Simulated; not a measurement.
# Cu(CNMe)(NH2) (C2H5CuN2): a spread of methods and bases

How do the results and run time of Cu(CNMe)(NH2) (C2H5CuN2) respond when the settings are drawn wide?

Method: the settings change from run to run; program: unnamed code, Gaussian basis.

## (1) The molecule

The structure was relaxed beforehand with r2SCAN-D4/def2-SVP.

10 atoms, charge 0, spin multiplicity 1.

Atoms are counted from 1 here; the program's logs count them from 0.

Bond lengths: Cu1–C2 1.778 Å, Cu1–N8 1.798 Å, C2–N3 1.180 Å, N3–C4 1.405 Å, C4–H5 1.102 Å, C4–H6 1.102 Å, C4–H7 1.101 Å, N8–H9 1.019 Å, N8–H10 1.019 Å. Angles: C2–Cu1–N8 178.9°, Cu1–C2–N3 178.4°, C2–N3–C4 179.1°, N3–C4–H5 110.4°, N3–C4–H6 110.5°, N3–C4–H7 110.1°, H5–C4–H6 108.7°, H5–C4–H7 108.5°, H6–C4–H7 108.6°, Cu1–N8–H9 121.2°, Cu1–N8–H10 121.2°, H9–N8–H10 106.9°.

## (2) wB97M-V/STO-3G

This run has density fitting with def2-universal-jkfit, a point charge of 0.50 e beside it, the search for lower states set to full.

The input, in.yaml:

```yaml
crystal:
  periodic: [false, false, false]
  atoms:
    - {symbol: Cu, position_ang: [0.005364, 0.096795, -1.686062]}
    - {symbol: C, position_ang: [0.001747, 0.072127, 0.092175]}
    - {symbol: N, position_ang: [-0.000617, 0.021878, 1.270718]}
    - {symbol: C, position_ang: [-0.007028, -0.016579, 2.674928]}
    - {symbol: H, position_ang: [-0.740608, -0.755197, 3.035023]}
    - {symbol: H, position_ang: [-0.269725, 0.971093, 3.087018]}
    - {symbol: H, position_ang: [0.988415, -0.300321, 3.050676]}
    - {symbol: N, position_ang: [0.009550, 0.157551, -3.483242]}
    - {symbol: H, position_ang: [0.824764, -0.135679, -4.019065]}
    - {symbol: H, position_ang: [-0.811872, -0.111668, -4.022180]}
basis:
  gaussian: {orbitals: STO-3G, fitting: {mean_field: def2-universal-jkfit}, point_charges: [{charge: 0.50, position_ang: [5.016, 0.757, -0.482]}]}
hamiltonian: {xc: {name: wB97M-V}}
scf: {lower_state_search: full}
output: {forces: true}
```

On the command line:

```
> dft run in.yaml --threads 4 --pin off --events-out ev --progress --plain --max-ram 3916MiB
```

The program printed, cut to the lines that bear on the results:

```text
Functional definition: wB97M-V
  name "wB97M-V"
  cite "Mardirossian & Head-Gordon, J. Chem. Phys. 144, 214110 (2016) doi:10.1063/1.4952647"
  cite "Becke, J. Chem. Phys. 107, 8554 (1997) doi:10.1063/1.475007"
  cite "Vydrov & Van Voorhis, J. Chem. Phys. 133, 244103 (2010) doi:10.1063/1.3521275"
  # Of w^i u^j: cxij and so on, Table III.
[...]
  gx(w, u) = 1 - cx + cx01*u + cx10*w
  gss(w, u) = css00 + css04*u^4 + css10*w + css20*w^2 + css43*w^4*u^3
  gos(w, u) = cos00 + cos10*w + (cos20 + cos21*u)*w^2 + (cos60 + cos61*u)*w^6
[...]
      + integral(e_c_pw_mod_opposite_spin*gos(b97_w_opposite, b97_u_opposite)) + vv10(b, c)
658 factors; integrals over basis functions are off by at most 1.5e-2 eV
658 factors; integrals over basis functions are off by at most 3.1e-7 eV
[...]
mean field -49197.21160136 eV, -1807.9641792824 hartree, gradient 4.6e-8 eV, S^2 0.000000; 6 other end points of the search recorded, 0 dependent functions left out
[...]
reference -49197.21163716 eV, -1807.9641805979 hartree; 30, 30 occupied and 13, 13 virtual orbitals, 658 factors
Total energy: -49197.21163716 eV, -1807.9641805979 hartree
Atom 0 at     0.005364     0.096795    -1.686062 Å, force     0.168064     0.170068     0.055271 eV/Å
Atom 1 at     0.001747     0.072127     0.092175 Å, force    -0.137994     0.208871    -9.166613 eV/Å
Atom 2 at    -0.000617     0.021878     1.270718 Å, force     0.007206     0.087431     0.961474 eV/Å
Atom 3 at    -0.007028    -0.016579     2.674928 Å, force     0.079537    -0.138685     1.805784 eV/Å
Atom 4 at    -0.740608    -0.755197     3.035023 Å, force    -0.141440    -0.098983     0.068968 eV/Å
Atom 5 at    -0.269725     0.971093     3.087018 Å, force    -0.062275     0.135603    -0.009886 eV/Å
Atom 6 at     0.988415    -0.300321     3.050676 Å, force     0.176654    -0.048711     0.176793 eV/Å
Atom 7 at     0.009550     0.157551    -3.483242 Å, force     0.011744    -0.469419     7.134338 eV/Å
Atom 8 at     0.824764    -0.135679    -4.019065 Å, force     0.948279     0.063780    -0.487832 eV/Å
Atom 9 at    -0.811872    -0.111668    -4.022180 Å, force    -0.990275     0.094957    -0.504446 eV/Å
Dipole moment:    -0.118750    -0.162638     0.540610 e Å
```

It took 34 s on 4 threads of AMD EPYC 7R43, shared host.

Largest force 9.170 eV/Å, dipole 2.77 D.

## (3) rPW86-PBE/def2-SVP

Set apart from the defaults: charge -1, multiplicity 2, D4 dispersion, the search for lower states set to off.

in.yaml, as its differences from that of step 2:

```diff
@@ -14,5 +14,6 @@
 basis:
-  gaussian: {orbitals: STO-3G, fitting: {mean_field: def2-universal-jkfit}, point_charges: [{charge: 0.50, position_ang: [5.016, 0.757, -0.482]}]}
-hamiltonian: {xc: {name: wB97M-V}}
-scf: {lower_state_search: full}
-output: {forces: true}
+  gaussian: {orbitals: def2-SVP}
+total_charge: -1
+magnetization: {spin_polarized: true, initial_magnetization: 1}
+hamiltonian: {xc: {name: rPW86-PBE}, dispersion: d4}
+scf: {lower_state_search: off}
```

Launched as before.

The program printed, cut to the lines that bear on the results:

```text
Functional definition: rPW86-PBE
  name "rPW86-PBE"
  cite "Murray, Lee & Langreth, J. Chem. Theory Comput. 5, 2754 (2009) doi:10.1021/ct900365q"
  cite "Perdew, Burke & Ernzerhof, Phys. Rev. Lett. 77, 3865 (1996) doi:10.1103/PhysRevLett.77.3865"
  parent pbe
[...]
1334 factors; their error is unknown
[...]
mean field -49796.49956076 eV, -1829.9876055783 hartree, gradient 2.0e-6 eV, S^2 0.751664; 0 other end points of the search recorded, 0 dependent functions left out
reference -49796.49970435 eV, -1829.9876108549 hartree; 31, 30 occupied and 81, 82 virtual orbitals, 1334 factors
Total energy: -49796.71717244 eV, -1829.9956026598 hartree
Checks for a lower state left out: stability, starts, cluster_reference, orbital_swaps, neighbouring_geometries, increment
```

Run time: 4.2 s. Hardware: 4 threads of AMD EPYC 7R43, shared host.

⟨S²⟩ 0.752.

## (4) PBE/6-31G

Set apart from the defaults: atoms shaken by 0.03 Å, D3(BJ) with three-body dispersion, high accuracy.

The input, in.yaml:

```yaml
crystal:
  periodic: [false, false, false]
  atoms:
    - {symbol: Cu, position_ang: [-0.037177, 0.101598, -1.714575]}
    - {symbol: C, position_ang: [0.025386, 0.073612, 0.098361]}
    - {symbol: N, position_ang: [-0.053030, -0.011194, 1.333393]}
    - {symbol: C, position_ang: [-0.024043, -0.076662, 2.637208]}
    - {symbol: H, position_ang: [-0.758989, -0.709842, 3.045795]}
    - {symbol: H, position_ang: [-0.273158, 0.997730, 3.095370]}
    - {symbol: H, position_ang: [0.972234, -0.371349, 2.999319]}
    - {symbol: N, position_ang: [0.026867, 0.166083, -3.497346]}
    - {symbol: H, position_ang: [0.817663, -0.168075, -3.959089]}
    - {symbol: H, position_ang: [-0.846177, -0.158014, -4.022567]}
basis:
  gaussian: {orbitals: 6-31G}
hamiltonian: {xc: {name: PBE}, dispersion: d3bjatm}
accuracy: high
scf: {omitted_lower_state_checks: [starts]}
output: {forces: true}
```

Launched as before.

The program printed, cut to the lines that bear on the results:

```text
Functional definition: PBE
  name "PBE"
  cite "Perdew, Burke & Ernzerhof, Phys. Rev. Lett. 77, 3865 (1996) doi:10.1103/PhysRevLett.77.3865"
  parent pbe
[...]
1733 factors; integrals over basis functions are off by at most 1.6e-8 eV
[...]
mean field -49753.24145391 eV, -1828.3978994729 hartree, gradient 5.0e-8 eV, S^2 0.000000; 0 other end points of the search recorded, 0 dependent functions left out
[...]
reference -49753.24145802 eV, -1828.3978996240 hartree; 30, 30 occupied and 45, 45 virtual orbitals, 1733 factors
Total energy: -49753.41014105 eV, -1828.4040986111 hartree
Atom 0 at    -0.037177     0.101598    -1.714575 Å, force     0.256994     0.142885     1.428569 eV/Å
Atom 1 at     0.025386     0.073612     0.098361 Å, force    -0.478432    -0.188247     2.217850 eV/Å
Atom 2 at    -0.053030    -0.011194     1.333393 Å, force     0.169076     0.287283    -9.105307 eV/Å
Atom 3 at    -0.024043    -0.076662     2.637208 Å, force     0.708332     3.032149     4.567181 eV/Å
Atom 4 at    -0.758989    -0.709842     3.045795 Å, force    -1.238518    -1.349706     0.796638 eV/Å
Atom 5 at    -0.273158     0.997730     3.095370 Å, force     0.582630    -1.687311    -0.430291 eV/Å
Atom 6 at     0.972234    -0.371349     2.999319 Å, force     0.100307    -0.045972     0.362675 eV/Å
Atom 7 at     0.026867     0.166083    -3.497346 Å, force    -3.431314    -0.277013     0.955774 eV/Å
Atom 8 at     0.817663    -0.168075    -3.959089 Å, force     2.057714    -0.613789    -1.363386 eV/Å
Atom 9 at    -0.846177    -0.158014    -4.022567 Å, force     1.273209     0.699720     0.570297 eV/Å
Dipole moment:    -0.016236    -0.220996     0.847655 e Å
Checks for a lower state left out: starts
```

Wall time 5 s (4 threads of AMD EPYC 7R43, shared host).

Largest force 9.111 eV/Å, dipole 4.21 D.

## (5) BLYP/STO-3G

Options: D3(BJ) with three-body dispersion, high accuracy.

The input, in.yaml:

```yaml
crystal:
  periodic: [false, false, false]
  atoms:
    - {symbol: Cu, position_ang: [0.005364, 0.096795, -1.686062]}
    - {symbol: C, position_ang: [0.001747, 0.072127, 0.092175]}
    - {symbol: N, position_ang: [-0.000617, 0.021878, 1.270718]}
    - {symbol: C, position_ang: [-0.007028, -0.016579, 2.674928]}
    - {symbol: H, position_ang: [-0.740608, -0.755197, 3.035023]}
    - {symbol: H, position_ang: [-0.269725, 0.971093, 3.087018]}
    - {symbol: H, position_ang: [0.988415, -0.300321, 3.050676]}
    - {symbol: N, position_ang: [0.009550, 0.157551, -3.483242]}
    - {symbol: H, position_ang: [0.824764, -0.135679, -4.019065]}
    - {symbol: H, position_ang: [-0.811872, -0.111668, -4.022180]}
basis:
  gaussian: {orbitals: STO-3G}
hamiltonian: {xc: {name: BLYP}, dispersion: d3bjatm}
accuracy: high
scf: {omitted_lower_state_checks: [starts]}
output: {forces: true}
```

The command is unchanged.

The program printed, cut to the lines that bear on the results:

```text
Functional definition: BLYP
  name "BLYP"
  cite "Becke, Phys. Rev. A 38, 3098 (1988) doi:10.1103/PhysRevA.38.3098"
  cite "Lee, Yang & Parr, Phys. Rev. B 37, 785 (1988) doi:10.1103/PhysRevB.37.785"
[...]
747 factors; integrals over basis functions are off by at most 1.4e-8 eV
[...]
mean field -49193.46080648 eV, -1807.8263401128 hartree, gradient 2.0e-8 eV, S^2 0.000000; 0 other end points of the search recorded, 0 dependent functions left out
[...]
reference -49193.46086164 eV, -1807.8263421397 hartree; 30, 30 occupied and 13, 13 virtual orbitals, 747 factors
Total energy: -49193.82594321 eV, -1807.8397586401 hartree
Atom 0 at     0.005364     0.096795    -1.686062 Å, force     0.001723     0.195812     1.053080 eV/Å
Atom 1 at     0.001747     0.072127     0.092175 Å, force     0.024809     0.338237   -13.935346 eV/Å
Atom 2 at    -0.000617     0.021878     1.270718 Å, force    -0.017940    -0.177159     4.376274 eV/Å
Atom 3 at    -0.007028    -0.016579     2.674928 Å, force    -0.000916    -0.001513     1.176758 eV/Å
Atom 4 at    -0.740608    -0.755197     3.035023 Å, force    -0.441458    -0.438899     0.317352 eV/Å
Atom 5 at    -0.269725     0.971093     3.087018 Å, force    -0.155577     0.568071     0.343003 eV/Å
Atom 6 at     0.988415    -0.300321     3.050676 Å, force     0.605517    -0.173671     0.354621 eV/Å
Atom 7 at     0.009550     0.157551    -3.483242 Å, force    -0.014316     0.036516     8.015266 eV/Å
Atom 8 at     0.824764    -0.135679    -4.019065 Å, force     1.526797    -0.196129    -0.847800 eV/Å
Atom 9 at    -0.811872    -0.111668    -4.022180 Å, force    -1.528640    -0.151265    -0.853206 eV/Å
Dipole moment:    -0.003001    -0.157327     0.173465 e Å
Checks for a lower state left out: starts
```

Run time: 8 s. Hardware: 4 threads of AMD EPYC 7R43, shared host.

Largest force 13.939 eV/Å, dipole 1.12 D.

## (6) The runs in one table

```
             level  charge  multiplicity               geometry  functions  energy (eV)   time
    wB97M-V/STO-3G       0             1  relaxed, point charge         43   -49197.212   34 s
rPW86-PBE/def2-SVP      -1             2                relaxed        112   -49796.717  4.2 s
         PBE/6-31G       0             1                 shaken         75   -49753.410    5 s
       BLYP/STO-3G       0             1                relaxed         43   -49193.826    8 s
```

## (7) What came out

```
quantity                      value
    runs                          4
quickest  rPW86-PBE/def2-SVP, 4.2 s
 slowest       wB97M-V/STO-3G, 34 s
```

**Reading.** The runs differ in state or geometry as well as level, so their energies can't be set against each other. wB97M-V/STO-3G took 8 times as long as rPW86-PBE/def2-SVP. The jobs differ in tasks and options as well as level. At the r2SCAN-D4/def2-SVP geometry and in the same state, runs without warnings or point charges leave forces up to 13.94 eV/Å (BLYP/STO-3G).
